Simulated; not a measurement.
**C₂H₅O₂Si radical: single points with varied inputs**

How do the results and run time of C₂H₅O₂Si radical respond when the settings are drawn wide?

Computed with an electronic-structure code, Gaussian basis. Level: the settings change from run to run.

## 1. The geometry

The geometry comes from an earlier relaxation with PBE0-D4 in a triple-zeta def2 set; it is a stationary point, not always the lowest conformer.

SMILES `CC(=O)O[SiH2]`, 10 atoms, charge 0, spin multiplicity 2.

Atoms are counted from 1 here; the program's logs count them from 0.

Bond lengths: C1–C2 1.493 Å, C1–H6 1.092 Å, C1–H7 1.092 Å, C1–H8 1.087 Å, C2–O3 1.204 Å, C2–O4 1.343 Å, O4–Si5 1.697 Å, Si5–H9 1.486 Å, Si5–H10 1.488 Å. Angles: C2–C1–H6 109.6°, C2–C1–H7 109.5°, C2–C1–H8 110.0°, H6–C1–H7 107.2°, H6–C1–H8 110.2°, H7–C1–H8 110.3°, C1–C2–O3 125.6°, C1–C2–O4 112.9°, O3–C2–O4 121.4°, C2–O4–Si5 116.3°, O4–Si5–H9 110.0°, O4–Si5–H10 102.4°, H9–Si5–H10 111.3°.

## 2. LC-wPBE/aug-cc-pVDZ

Options: atoms shaken by 0.03 Å.

Input file in.yaml:

```yaml
crystal:
  periodic: [false, false, false]
  atoms:
    - {symbol: C, position_ang: [-0.458764, -1.665614, 0.378321]}
    - {symbol: C, position_ang: [-0.314387, -0.295276, -0.321002]}
    - {symbol: O, position_ang: [-1.008760, 0.127758, -1.295605]}
    - {symbol: O, position_ang: [0.650193, 0.449658, 0.183884]}
    - {symbol: Si, position_ang: [0.875166, 1.998423, -0.507349]}
    - {symbol: H, position_ang: [-0.665238, -1.457443, 1.427156]}
    - {symbol: H, position_ang: [0.482984, -2.150224, 0.257135]}
    - {symbol: H, position_ang: [-1.219799, -2.221946, -0.199175]}
    - {symbol: H, position_ang: [-0.315896, 2.793760, -0.233515]}
    - {symbol: H, position_ang: [2.011778, 2.493881, 0.311687]}
basis:
  gaussian: {orbitals: aug-cc-pVDZ}
magnetization: {spin_polarized: true, initial_magnetization: 1}
hamiltonian: {xc: {name: LC-wPBE}}
```

On the command line:

```bash
dft run in.yaml --threads 4 --pin off --events-out ev --progress --plain --max-ram 10444MiB
```

Standard output:

```text
Functional definition: LC-wPBE
  name "LC-wPBE"
  cite "Vydrov & Scuseria, J. Chem. Phys. 125, 234109 (2006) doi:10.1063/1.2409292"
  cite "Heyd & Scuseria, J. Chem. Phys. 120, 7274 (2004) doi:10.1063/1.1668634"
  cite "Ernzerhof & Perdew, J. Chem. Phys. 109, 3313 (1998) doi:10.1063/1.476928"
  cite "Perdew, Burke & Ernzerhof, Phys. Rev. Lett. 77, 3865 (1996) doi:10.1103/PhysRevLett.77.3865"
  parent pbe
  parameter omega = 0.4/bohr
  exchange = pbe_x_sr(omega) + exact_x_lr(omega)
  correlation = pbe_c
1447 factors; their error is unknown
781 factors; integrals over basis functions are off by at most 1.3e-5 eV
mean field evaluation 1: about -14114.9815 eV, gradient 4.0e1 eV
mean field evaluation 2: about -14115.1381 eV, gradient 4.3e1 eV
mean field evaluation 4: about -14121.1438 eV, gradient 2.7e0 eV
mean field evaluation 8: about -14121.1811 eV, gradient 6.1e-2 eV
mean field evaluation 16: about -14121.1159 eV, gradient 3.2e-4 eV
mean field -14121.11587799 eV, -518.9414368802 hartree, gradient 4.2e-5 eV, S^2 0.752315; 0 other end points of the search recorded, 0 dependent functions left out
reference -14121.11587801 eV, -518.9414368806 hartree; 24, 23 occupied and 140, 141 virtual orbitals, 1447 factors
Total energy: -14121.11587801 eV, -518.9414368806 hartree
```

Run time: 3.9 s. Hardware: 4 threads of Arm Neoverse V2, shared host; peak memory 0.44 GiB.

⟨S²⟩ 0.752.

## 3. B97/ANO-RCC-VTZP

This run has restricted open-shell orbitals.

Input file in.yaml:

```yaml
crystal:
  periodic: [false, false, false]
  atoms:
    - {symbol: C, position_ang: [-0.448055, -1.644832, 0.323501]}
    - {symbol: C, position_ang: [-0.312446, -0.312440, -0.337379]}
    - {symbol: O, position_ang: [-0.994317, 0.094389, -1.242338]}
    - {symbol: O, position_ang: [0.678390, 0.430255, 0.181748]}
    - {symbol: Si, position_ang: [0.876284, 1.982797, -0.473601]}
    - {symbol: H, position_ang: [-0.650860, -1.506537, 1.387389]}
    - {symbol: H, position_ang: [0.494482, -2.189915, 0.243478]}
    - {symbol: H, position_ang: [-1.251525, -2.209733, -0.141737]}
    - {symbol: H, position_ang: [-0.344471, 2.796237, -0.234013]}
    - {symbol: H, position_ang: [2.035819, 2.508681, 0.295853]}
basis:
  gaussian: {orbitals: ANO-RCC-VTZP}
magnetization: {spin_polarized: false, initial_magnetization: 1}
hamiltonian: {xc: {name: B97}}
```

The command is unchanged.

Standard output:

```text
Functional definition: B97
  name "B97"
  cite "Becke, J. Chem. Phys. 107, 8554 (1997) doi:10.1063/1.475007"
  parameter cx = 0.1943
  parameter cx0 = 0.8094
  parameter cx1 = 0.5073
  parameter cx2 = 0.7481
  parameter css0 = 0.1737
  parameter css1 = 2.3487
  parameter css2 = -2.4868
  parameter cos0 = 0.9454
  parameter cos1 = 0.7471
  parameter cos2 = -4.5961
  exchange = spin_sum(e_x_unif_s*poly(b97_u_x, cx0, cx1, cx2)) + cx*exact_x
  correlation = spin_sum(e_c_pw_same_spin*poly(b97_u_same, css0, css1, css2))
      + integral(e_c_pw_opposite_spin*poly(b97_u_opposite, cos0, cos1, cos2))
1493 factors; their error is unknown
mean field evaluation 1: about -14138.9785 eV, gradient 6.7e1 eV
mean field evaluation 2: about -14113.6999 eV, gradient 1.1e2 eV
mean field evaluation 4: about -14146.7652 eV, gradient 1.2e1 eV
mean field evaluation 8: about -14147.1706 eV, gradient 2.8e-1 eV
mean field evaluation 16: about -14147.2255 eV, gradient 3.0e-4 eV
mean field -14147.22547636 eV, -519.9009469224 hartree, gradient 5.7e-5 eV, S^2 0.750000; 0 other end points of the search recorded, 0 dependent functions left out
reference -14147.22552287 eV, -519.9009486317 hartree; 24, 23 occupied and 200, 201 virtual orbitals, 1493 factors
Total energy: -14147.22552287 eV, -519.9009486317 hartree
Relativity: scalar
```

Wall time 16 s (4 threads of Arm Neoverse V2, shared host); peak memory 0.94 GiB.

## 4. SVWN5/def2-TZVP

This run has density fitting with def2-universal-jkfit, a point charge of -1.00 e beside it.

Edit in.yaml of step 3 so:

```diff
@@ -14,4 +14,5 @@
 basis:
-  gaussian: {orbitals: ANO-RCC-VTZP}
-magnetization: {spin_polarized: false, initial_magnetization: 1}
-hamiltonian: {xc: {name: B97}}
+  gaussian: {orbitals: def2-TZVP, fitting: {mean_field: def2-universal-jkfit}, point_charges: [{charge: -1.00, position_ang: [5.148, 0.949, -0.295]}]}
+magnetization: {spin_polarized: true, initial_magnetization: 1}
+hamiltonian: {xc: {name: SVWN5}}
+output: {forces: true}
```

The command is unchanged.

Standard output:

```text
Functional definition: SVWN5
  name "SVWN5"
  cite "Dirac, Proc. Camb. Phil. Soc. 26, 376 (1930) doi:10.1017/S0305004100016108"
  cite "Slater, Phys. Rev. 81, 385 (1951) doi:10.1103/PhysRev.81.385"
  cite "Vosko, Wilk & Nusair, Can. J. Phys. 58, 1200 (1980) doi:10.1139/p80-159"
  exchange = slater_x
  correlation = vwn5_c
522 factors; integrals over basis functions are off by at most 8.8e-1 eV
mean field evaluation 1: about -14031.1962 eV, gradient 6.3e1 eV
mean field evaluation 2: about -13833.3019 eV, gradient 1.9e2 eV
mean field evaluation 4: about -14041.0310 eV, gradient 4.8e1 eV
mean field evaluation 8: about -14049.7100 eV, gradient 6.5e-1 eV
mean field evaluation 16: about -14049.7136 eV, gradient 4.2e-4 eV
mean field -14049.71364940 eV, -516.3174533774 hartree, gradient 3.1e-5 eV, S^2 0.751136; 0 other end points of the search recorded, 0 dependent functions left out
the calculation of the forces begins
reference -14049.71368949 eV, -516.3174548509 hartree; 24, 23 occupied and 167, 168 virtual orbitals, 522 factors
Total energy: -14049.71368949 eV, -516.3174548509 hartree
Atom 0 at    -0.448055    -1.644832     0.323501 Å, force     0.058675     0.457702    -0.239545 eV/Å
Atom 1 at    -0.312446    -0.312440    -0.337379 Å, force     0.704311     0.001723     0.641992 eV/Å
Atom 2 at    -0.994317     0.094389    -1.242338 Å, force    -0.491250     0.117923    -0.483495 eV/Å
Atom 3 at     0.678390     0.430255     0.181748 Å, force    -0.461470    -0.341608    -0.013135 eV/Å
Atom 4 at     0.876284     1.982797    -0.473601 Å, force     0.547359    -0.108239    -0.127519 eV/Å
Atom 5 at    -0.650860    -1.506537     1.387389 Å, force    -0.026502     0.037201     0.301015 eV/Å
Atom 6 at     0.494482    -2.189915     0.243478 Å, force     0.292296    -0.120304    -0.004411 eV/Å
Atom 7 at    -1.251525    -2.209733    -0.141737 Å, force    -0.253124    -0.155462    -0.156397 eV/Å
Atom 8 at    -0.344471     2.796237    -0.234013 Å, force    -0.353234     0.067785     0.074331 eV/Å
Atom 9 at     2.035819     2.508681     0.295853 Å, force     0.081253     0.017693     0.006816 eV/Å
Dipole moment:     0.484953    -0.152582     0.315447 e Å
```

Run time: 1.3 s. Hardware: 4 threads of Arm Neoverse V2, shared host.

Largest force 0.953 eV/Å, dipole 2.87 D, ⟨S²⟩ 0.751.

## 5. B2PLYP/def2-TZVPD

This run has atoms shaken by 0.15 Å.

Input file in.yaml:

```yaml
crystal:
  periodic: [false, false, false]
  atoms:
    - {symbol: C, position_ang: [-0.692683, -1.619190, 0.747479]}
    - {symbol: C, position_ang: [-0.387110, -0.283456, -0.224549]}
    - {symbol: O, position_ang: [-1.064173, 0.053669, -1.415411]}
    - {symbol: O, position_ang: [0.375835, 0.461326, 0.409388]}
    - {symbol: Si, position_ang: [0.746787, 1.908648, -0.784634]}
    - {symbol: H, position_ang: [-0.553908, -1.547995, 1.348413]}
    - {symbol: H, position_ang: [0.413489, -2.084231, 0.274343]}
    - {symbol: H, position_ang: [-1.269355, -2.092696, -0.102560]}
    - {symbol: H, position_ang: [-0.282516, 2.779717, -0.268261]}
    - {symbol: H, position_ang: [2.395940, 2.413925, 0.443695]}
basis:
  gaussian: {orbitals: def2-TZVPD}
magnetization: {spin_polarized: true, initial_magnetization: 1}
hamiltonian: {xc: {name: B2PLYP}}
output: {forces: true}
```

Same command.

Standard output:

```text
Functional definition: B2PLYP
  name "B2PLYP"
  cite "Grimme, J. Chem. Phys. 124, 034108 (2006) doi:10.1063/1.2148954"
  cite "Becke, Phys. Rev. A 38, 3098 (1988) doi:10.1103/PhysRevA.38.3098"
  cite "Lee, Yang & Parr, Phys. Rev. B 37, 785 (1988) doi:10.1103/PhysRevB.37.785"
  parameter a = 0.53
  parameter c = 0.27
  exchange = (1 - a)*b88_x + a*exact_x
  correlation = (1 - c)*lyp_c + c*(mp2_os + mp2_ss)
1610 factors; integrals over basis functions are off by at most 1.1e-3 eV
mean field evaluation 1: about -14088.5159 eV, gradient 4.8e1 eV
mean field evaluation 2: about -14088.5917 eV, gradient 4.8e1 eV
mean field evaluation 4: about -14097.0494 eV, gradient 1.4e1 eV
mean field evaluation 8: about -14097.7686 eV, gradient 5.8e-1 eV
mean field evaluation 16: about -14097.7932 eV, gradient 2.5e-2 eV
mean field evaluation 32: about -14097.7932 eV, gradient 9.1e-6 eV
mean field -14097.79322346 eV, -518.0843451348 hartree, gradient 9.2e-6 eV, S^2 0.809681; 1 other end points of the search recorded, 0 dependent functions left out
9 core orbitals not correlated: weight in the atoms' cores, before any rotation towards them, 1.000 or more for the frozen orbitals, at most 0.000 for the correlated occupied ones
reference -14097.79341612 eV, -518.0843522147 hartree; 15, 14 occupied and 218, 219 virtual orbitals, 1610 factors
second order -31.03394716 eV of doubles, -0.00000000 eV of singles
the calculation of the forces begins
Total energy: -14106.17258185 eV, -518.3922808758 hartree
Atom 0 at    -0.692683    -1.619190     0.747479 Å, force   -11.887860    -8.551654   -83.859537 eV/Å
Atom 1 at    -0.387110    -0.283456    -0.224549 Å, force    -5.849340    -1.632995    -1.796183 eV/Å
Atom 2 at    -1.064173     0.053669    -1.415411 Å, force     4.367319    -1.243265     5.619271 eV/Å
Atom 3 at     0.375835     0.461326     0.409388 Å, force     2.215894     3.299131    -1.336486 eV/Å
Atom 4 at     0.746787     1.908648    -0.784634 Å, force     1.823523    -1.068016     2.680475 eV/Å
Atom 5 at    -0.553908    -1.547995     1.348413 Å, force    15.167365     8.843129    75.926498 eV/Å
Atom 6 at     0.413489    -2.084231     0.274343 Å, force    -2.598925     0.688416     1.563049 eV/Å
Atom 7 at    -1.269355    -2.092696    -0.102560 Å, force    -0.738897    -0.442275     2.997294 eV/Å
Atom 8 at    -0.282516     2.779717    -0.268261 Å, force    -0.704440     0.630560    -0.052490 eV/Å
Atom 9 at     2.395940     2.413925     0.443695 Å, force    -1.794639    -0.523032    -1.741892 eV/Å
Dipole moment:     0.186616    -0.022942     0.170589 e Å
```

Wall time 32 s (4 threads of Arm Neoverse V2, shared host); peak memory 1.3 GiB.

Largest force 85.129 eV/Å, dipole 1.22 D, ⟨S²⟩ 0.810.

## 6. r2SCAN0/6-31++G**

Set apart from the defaults: atoms shaken by 0.03 Å.

Input file in.yaml:

```yaml
crystal:
  periodic: [false, false, false]
  atoms:
    - {symbol: C, position_ang: [-0.413608, -1.681968, 0.312140]}
    - {symbol: C, position_ang: [-0.329983, -0.277663, -0.380840]}
    - {symbol: O, position_ang: [-0.990564, 0.098782, -1.277824]}
    - {symbol: O, position_ang: [0.691122, 0.391896, 0.161517]}
    - {symbol: Si, position_ang: [0.868276, 1.995498, -0.485072]}
    - {symbol: H, position_ang: [-0.682371, -1.469642, 1.343569]}
    - {symbol: H, position_ang: [0.477037, -2.189732, 0.246060]}
    - {symbol: H, position_ang: [-1.282198, -2.205107, -0.084138]}
    - {symbol: H, position_ang: [-0.317118, 2.838517, -0.213624]}
    - {symbol: H, position_ang: [2.082885, 2.508296, 0.279966]}
basis:
  gaussian: {orbitals: "6-31++G**"}
magnetization: {spin_polarized: true, initial_magnetization: 1}
hamiltonian: {xc: {name: r2SCAN0}}
output: {forces: true}
```

The command is unchanged.

Standard output:

```text
Functional definition: r2SCAN0
  name "r2SCAN0"
  cite "Bursch, Neugebauer, Ehlert & Grimme, J. Chem. Phys. 156, 134105 (2022) doi:10.1063/5.0086040"
  cite "Furness, Kaplan, Ning, Perdew & Sun, J. Phys. Chem. Lett. 11, 8208 (2020) doi:10.1021/acs.jpclett.0c02405"
  cite "Furness, Kaplan, Ning, Perdew & Sun, J. Phys. Chem. Lett. 11, 9248 (2020) doi:10.1021/acs.jpclett.0c03077"
  parent r2scan
  parameter a = 0.25
  parameter k0 = 0.174
  parameter k1 = 0.065
  parameter a1 = 4.9479
  exchange = (1 - a)*r2scan_x(k0 = k0, k1 = k1, a1 = a1) + a*exact_x
  correlation = r2scan_c
1143 factors; integrals over basis functions are off by at most 1.1e-3 eV
mean field evaluation 1: about -14114.1358 eV, gradient 4.3e1 eV
mean field evaluation 2: about -14110.9060 eV, gradient 5.2e1 eV
mean field evaluation 4: about -14121.3770 eV, gradient 2.4e0 eV
mean field evaluation 8: about -14121.6529 eV, gradient 2.6e-1 eV
mean field evaluation 16: about -14121.6532 eV, gradient 3.9e-4 eV
mean field -14121.65317472 eV, -518.9611821706 hartree, gradient 1.5e-5 eV, S^2 0.752210; 0 other end points of the search recorded, 0 dependent functions left out
the calculation of the forces begins
reference -14121.65320871 eV, -518.9611834196 hartree; 24, 23 occupied and 105, 106 virtual orbitals, 1143 factors
Total energy: -14121.65320871 eV, -518.9611834196 hartree
Atom 0 at    -0.413608    -1.681968     0.312140 Å, force    -3.258461     2.890045    -0.381633 eV/Å
Atom 1 at    -0.329983    -0.277663    -0.380840 Å, force     1.842097    -3.551604     2.542802 eV/Å
Atom 2 at    -0.990564     0.098782    -1.277824 Å, force    -1.478052     1.222571    -1.770226 eV/Å
Atom 3 at     0.691122     0.391896     0.161517 Å, force    -0.125984     1.354078    -0.399913 eV/Å
Atom 4 at     0.868276     1.995498    -0.485072 Å, force     0.881303    -0.048065     0.514251 eV/Å
Atom 5 at    -0.682371    -1.469642     1.343569 Å, force     0.387517    -0.101173     0.288229 eV/Å
Atom 6 at     0.477037    -2.189732     0.246060 Å, force     2.046284    -1.211651    -0.164562 eV/Å
Atom 7 at    -1.282198    -2.205107    -0.084138 Å, force     0.365047    -0.227962    -0.311428 eV/Å
Atom 8 at    -0.317118     2.838517    -0.213624 Å, force    -0.072414    -0.097854     0.057705 eV/Å
Atom 9 at     2.082885     2.508296     0.279966 Å, force    -0.587338    -0.228386    -0.375225 eV/Å
Dipole moment:     0.150244    -0.077904     0.251568 e Å
```

Wall time 6 s (4 threads of Arm Neoverse V2, shared host); peak memory 0.43 GiB.

Largest force 4.741 eV/Å, dipole 1.46 D, ⟨S²⟩ 0.752.

## 7. PBE0/aug-cc-pVTZ

Options: restricted open-shell orbitals, relativity set to none, the search for lower states set to light.

Input file in.yaml:

```yaml
crystal:
  periodic: [false, false, false]
  atoms:
    - {symbol: C, position_ang: [-0.448055, -1.644832, 0.323501]}
    - {symbol: C, position_ang: [-0.312446, -0.312440, -0.337379]}
    - {symbol: O, position_ang: [-0.994317, 0.094389, -1.242338]}
    - {symbol: O, position_ang: [0.678390, 0.430255, 0.181748]}
    - {symbol: Si, position_ang: [0.876284, 1.982797, -0.473601]}
    - {symbol: H, position_ang: [-0.650860, -1.506537, 1.387389]}
    - {symbol: H, position_ang: [0.494482, -2.189915, 0.243478]}
    - {symbol: H, position_ang: [-1.251525, -2.209733, -0.141737]}
    - {symbol: H, position_ang: [-0.344471, 2.796237, -0.234013]}
    - {symbol: H, position_ang: [2.035819, 2.508681, 0.295853]}
basis:
  gaussian: {orbitals: aug-cc-pVTZ}
magnetization: {spin_polarized: false, initial_magnetization: 1}
hamiltonian: {xc: {name: PBE0}, pseudopotentials: {relativity: none}}
scf: {lower_state_search: light}
output: {forces: true}
```

Same command.

Standard output:

```text
Functional definition: PBE0
  name "PBE0"
  cite "Adamo & Barone, J. Chem. Phys. 110, 6158 (1999) doi:10.1063/1.478522"
  cite "Perdew, Burke & Ernzerhof, Phys. Rev. Lett. 77, 3865 (1996) doi:10.1103/PhysRevLett.77.3865"
  parent pbe
  parameter a = 0.25
  parameter kappa = 0.804
  parameter beta = 0.06672455060314922
  exchange = (1 - a)*pbe_x(kappa = kappa, mu = beta*pi^2/3) + a*exact_x
  correlation = pbe_c(beta = beta)
1506 factors; their error is unknown
mean field evaluation 1: about -14111.2317 eV, gradient 6.6e1 eV
mean field evaluation 2: about -14089.1756 eV, gradient 1.1e2 eV
mean field evaluation 4: about -14119.1153 eV, gradient 1.2e1 eV
mean field evaluation 8: about -14119.4870 eV, gradient 1.2e-1 eV
mean field evaluation 16: about -14119.5196 eV, gradient 3.6e-4 eV
mean field -14119.51955256 eV, -518.8827730025 hartree, gradient 1.6e-5 eV, S^2 0.750000; 1 other end points of the search recorded, 0 dependent functions left out
the calculation of the forces begins
reference -14119.51960984 eV, -518.8827751076 hartree; 24, 23 occupied and 325, 326 virtual orbitals, 1506 factors
Total energy: -14119.51960984 eV, -518.8827751076 hartree
Atom 0 at    -0.448055    -1.644832     0.323501 Å, force    -0.004882    -0.032674     0.013248 eV/Å
Atom 1 at    -0.312446    -0.312440    -0.337379 Å, force     0.034366    -0.057881     0.070190 eV/Å
Atom 2 at    -0.994317     0.094389    -1.242338 Å, force    -0.061621     0.035209    -0.080511 eV/Å
Atom 3 at     0.678390     0.430255     0.181748 Å, force    -0.007594    -0.159236     0.073646 eV/Å
Atom 4 at     0.876284     1.982797    -0.473601 Å, force     0.042139     0.156526    -0.091377 eV/Å
Atom 5 at    -0.650860    -1.506537     1.387389 Å, force     0.004717    -0.006992    -0.022843 eV/Å
Atom 6 at     0.494482    -2.189915     0.243478 Å, force    -0.021893     0.008421     0.004345 eV/Å
Atom 7 at    -1.251525    -2.209733    -0.141737 Å, force     0.018043     0.010381     0.011857 eV/Å
Atom 8 at    -0.344471     2.796237    -0.234013 Å, force    -0.040300     0.026802     0.002868 eV/Å
Atom 9 at     2.035819     2.508681     0.295853 Å, force     0.037026     0.019445     0.018577 eV/Å
Dipole moment:     0.165684    -0.197600     0.305964 e Å
```

Wall time 15 s (4 threads of Arm Neoverse V2, shared host); peak memory 1.7 GiB.

Largest force 0.186 eV/Å, dipole 1.92 D.

## 8. PBE0/cc-pVTZ-DK

Edit in.yaml of step 7 so:

```diff
@@ -14,6 +14,5 @@
 basis:
-  gaussian: {orbitals: aug-cc-pVTZ}
-magnetization: {spin_polarized: false, initial_magnetization: 1}
-hamiltonian: {xc: {name: PBE0}, pseudopotentials: {relativity: none}}
-scf: {lower_state_search: light}
+  gaussian: {orbitals: cc-pVTZ-DK}
+magnetization: {spin_polarized: true, initial_magnetization: 1}
+hamiltonian: {xc: {name: PBE0}}
 output: {forces: true}
```

Launched as before.

Standard output:

```text
Functional definition: PBE0
  name "PBE0"
  cite "Adamo & Barone, J. Chem. Phys. 110, 6158 (1999) doi:10.1063/1.478522"
  cite "Perdew, Burke & Ernzerhof, Phys. Rev. Lett. 77, 3865 (1996) doi:10.1103/PhysRevLett.77.3865"
  parent pbe
  parameter a = 0.25
  parameter kappa = 0.804
  parameter beta = 0.06672455060314922
  exchange = (1 - a)*pbe_x(kappa = kappa, mu = beta*pi^2/3) + a*exact_x
  correlation = pbe_c(beta = beta)
1267 factors; their error is unknown
mean field evaluation 1: about -14132.7441 eV, gradient 4.4e1 eV
mean field evaluation 2: about -14125.7701 eV, gradient 6.1e1 eV
mean field evaluation 4: about -14139.5413 eV, gradient 4.4e0 eV
mean field evaluation 8: about -14139.6154 eV, gradient 1.3e-1 eV
mean field evaluation 16: about -14139.6394 eV, gradient 4.3e-4 eV
mean field -14139.63938483 eV, -519.6221632007 hartree, gradient 1.9e-5 eV, S^2 0.752077; 0 other end points of the search recorded, 0 dependent functions left out
the calculation of the forces begins
reference -14139.63941478 eV, -519.6221643013 hartree; 24, 23 occupied and 200, 201 virtual orbitals, 1267 factors
Total energy: -14139.63941478 eV, -519.6221643013 hartree
Relativity: scalar
Atom 0 at    -0.448055    -1.644832     0.323501 Å, force    -0.000872    -0.033010     0.018513 eV/Å
Atom 1 at    -0.312446    -0.312440    -0.337379 Å, force     0.001931     0.007855     0.000780 eV/Å
Atom 2 at    -0.994317     0.094389    -1.242338 Å, force    -0.041464    -0.000960    -0.040400 eV/Å
Atom 3 at     0.678390     0.430255     0.181748 Å, force     0.019347    -0.172267     0.105132 eV/Å
Atom 4 at     0.876284     1.982797    -0.473601 Å, force     0.019985     0.141280    -0.104270 eV/Å
Atom 5 at    -0.650860    -1.506537     1.387389 Å, force     0.005939    -0.007333    -0.022822 eV/Å
Atom 6 at     0.494482    -2.189915     0.243478 Å, force    -0.021808     0.008933     0.005402 eV/Å
Atom 7 at    -1.251525    -2.209733    -0.141737 Å, force     0.018851     0.015430     0.009628 eV/Å
Atom 8 at    -0.344471     2.796237    -0.234013 Å, force    -0.037588     0.027415     0.004157 eV/Å
Atom 9 at     2.035819     2.508681     0.295853 Å, force     0.035680     0.012656     0.023880 eV/Å
Dipole moment:     0.160399    -0.199655     0.292836 e Å
```

Wall time 5.5 s (4 threads of Arm Neoverse V2, shared host); peak memory 0.68 GiB.

Largest force 0.203 eV/Å, dipole 1.87 D, ⟨S²⟩ 0.752.

(Continued in part 2 of 2.)
